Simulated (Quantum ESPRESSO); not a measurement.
A calculation with Quantum ESPRESSO 7.5 of CrN (native input, structure typed inline):

Contents of pw.in:

```
&CONTROL
  calculation = 'scf'
  prefix = 'pwscf'
  outdir = './tmp'
  pseudo_dir = './pseudo'
  tprnfor = .true.
  tstress = .true.
  disk_io = 'nowf'
/
&SYSTEM
  ibrav = 0
  nat = 2
  ntyp = 2
  ecutwfc = 60
  ecutrho = 480
  nbnd = 19
  occupations = 'smearing'
  smearing = 'fd'
  degauss = 0.00367493
  nspin = 2
  starting_magnetization(1) = 0.2143
  starting_magnetization(2) = 0
/
&ELECTRONS
  conv_thr = 4d-10
  electron_maxstep = 120
  mixing_beta = 0.3
/
ATOMIC_SPECIES
Cr    51.9961 cr_pbe_v1.5.uspp.F.UPF
N     14.0070 N.pbe-n-radius_5.UPF
CELL_PARAMETERS angstrom
   2.6717856700    0.0000000000    0.0000000000
  -1.3358928300    2.3138342600    0.0000000000
   0.0000000000    0.0000000000    2.5789430800
ATOMIC_POSITIONS crystal
Cr     0.6497775600    0.3418642900    0.5533298700
N      0.3502224400    0.6581357100    0.9466701300
K_POINTS automatic
11 11 10 0 0 0
```

Potentials or basis: SSSP 1.3 efficiency PBE.

The run is started by

```sh
$ OMP_NUM_THREADS=1 pw.x -in pw.in > pw.out
```

The cell comes from a database or a generator and needn't be the stable form of this composition.

Question: Write the same calculation in another form: ASE script, structure from a POSCAR.

Answer: As run:

Contents of run.py:

```python
import numpy as np
from ase.calculators.espresso import Espresso, EspressoProfile
from ase.io import read

atoms = read('POSCAR')
atoms.set_initial_magnetic_moments([3.0, 0.0])

input_data = {
    'control': {'calculation': 'scf', 'prefix': 'pwscf', 'outdir': './tmp', 'tprnfor': True, 'tstress': True, 'disk_io': 'nowf'},
    'system': {'ecutwfc': 60.0, 'ecutrho': 480.0, 'nbnd': 19, 'occupations': 'smearing', 'smearing': 'fd', 'degauss': 0.00367493, 'nspin': 2},
    'electrons': {'conv_thr': 4e-10, 'electron_maxstep': 120, 'mixing_beta': 0.3},
}
pseudopotentials = {'N': 'N.pbe-n-radius_5.UPF', 'Cr': 'cr_pbe_v1.5.uspp.F.UPF'}
profile = EspressoProfile(command='pw.x', pseudo_dir='pseudo')
dft = Espresso(profile=profile, input_data=input_data, pseudopotentials=pseudopotentials, kpts=(11, 11, 10), koffset=(0, 0, 0))
atoms.calc = dft

print(f'energy {atoms.get_potential_energy():.8f} eV')
print('forces (eV/A)')
print(np.round(atoms.get_forces(), 6))
print('stress (eV/A^3, Voigt)')
print(np.round(atoms.get_stress(), 8))
print(f'Fermi level {dft.get_fermi_level():.4f} eV')
```

The input POSCAR:

```
CrN
1.0
    2.6717856700      0.0000000000      0.0000000000
   -1.3358928300      2.3138342600      0.0000000000
    0.0000000000      0.0000000000      2.5789430800
Cr N
1 1
Direct
    0.6497775600      0.3418642900      0.5533298700
    0.3502224400      0.6581357100      0.9466701300
```

Potentials or basis: SSSP 1.3 efficiency PBE.

The run is started by

```sh
$ OMP_NUM_THREADS=1 python run.py
```

Both were run:

|  | native input, structure typed inline | ASE script, structure from a POSCAR |
| --- | --- | --- |
| Pressure | 28.0 GPa | 28.0 GPa |
| Largest force | 4.021 eV/Å | 4.021 eV/Å |
| Band gap on the k mesh | none (metal or under the smearing width) | none (metal or under the smearing width) |
| Net moment | 0.00 μB per cell | 0.00 μB per cell |
| Absolute moment | 0.00 μB per cell | 0.00 μB per cell |
| Valence electrons inside the program's atomic spheres | Cr 10.25; N 3.72 | Cr 10.25; N 3.72 |

Keys that steer only the numerical path or the files written may differ.

Caveat: the starting moments collapsed, and a magnetic state may lie lower; so large a pressure means that the cell lies far from this level's equilibrium, or that cutoff or potentials fall short; forces of over 1 eV/Å show positions far from the minimum, so gaps and moduli don't describe the material at rest.

Two timed runs behind this (PBE single point; inputs of 2 atoms) needed 3.4 min of wall time each, on one thread of Intel Xeon Platinum 8488C (Sapphire Rapids). The hosts were shared, so the times are rough.
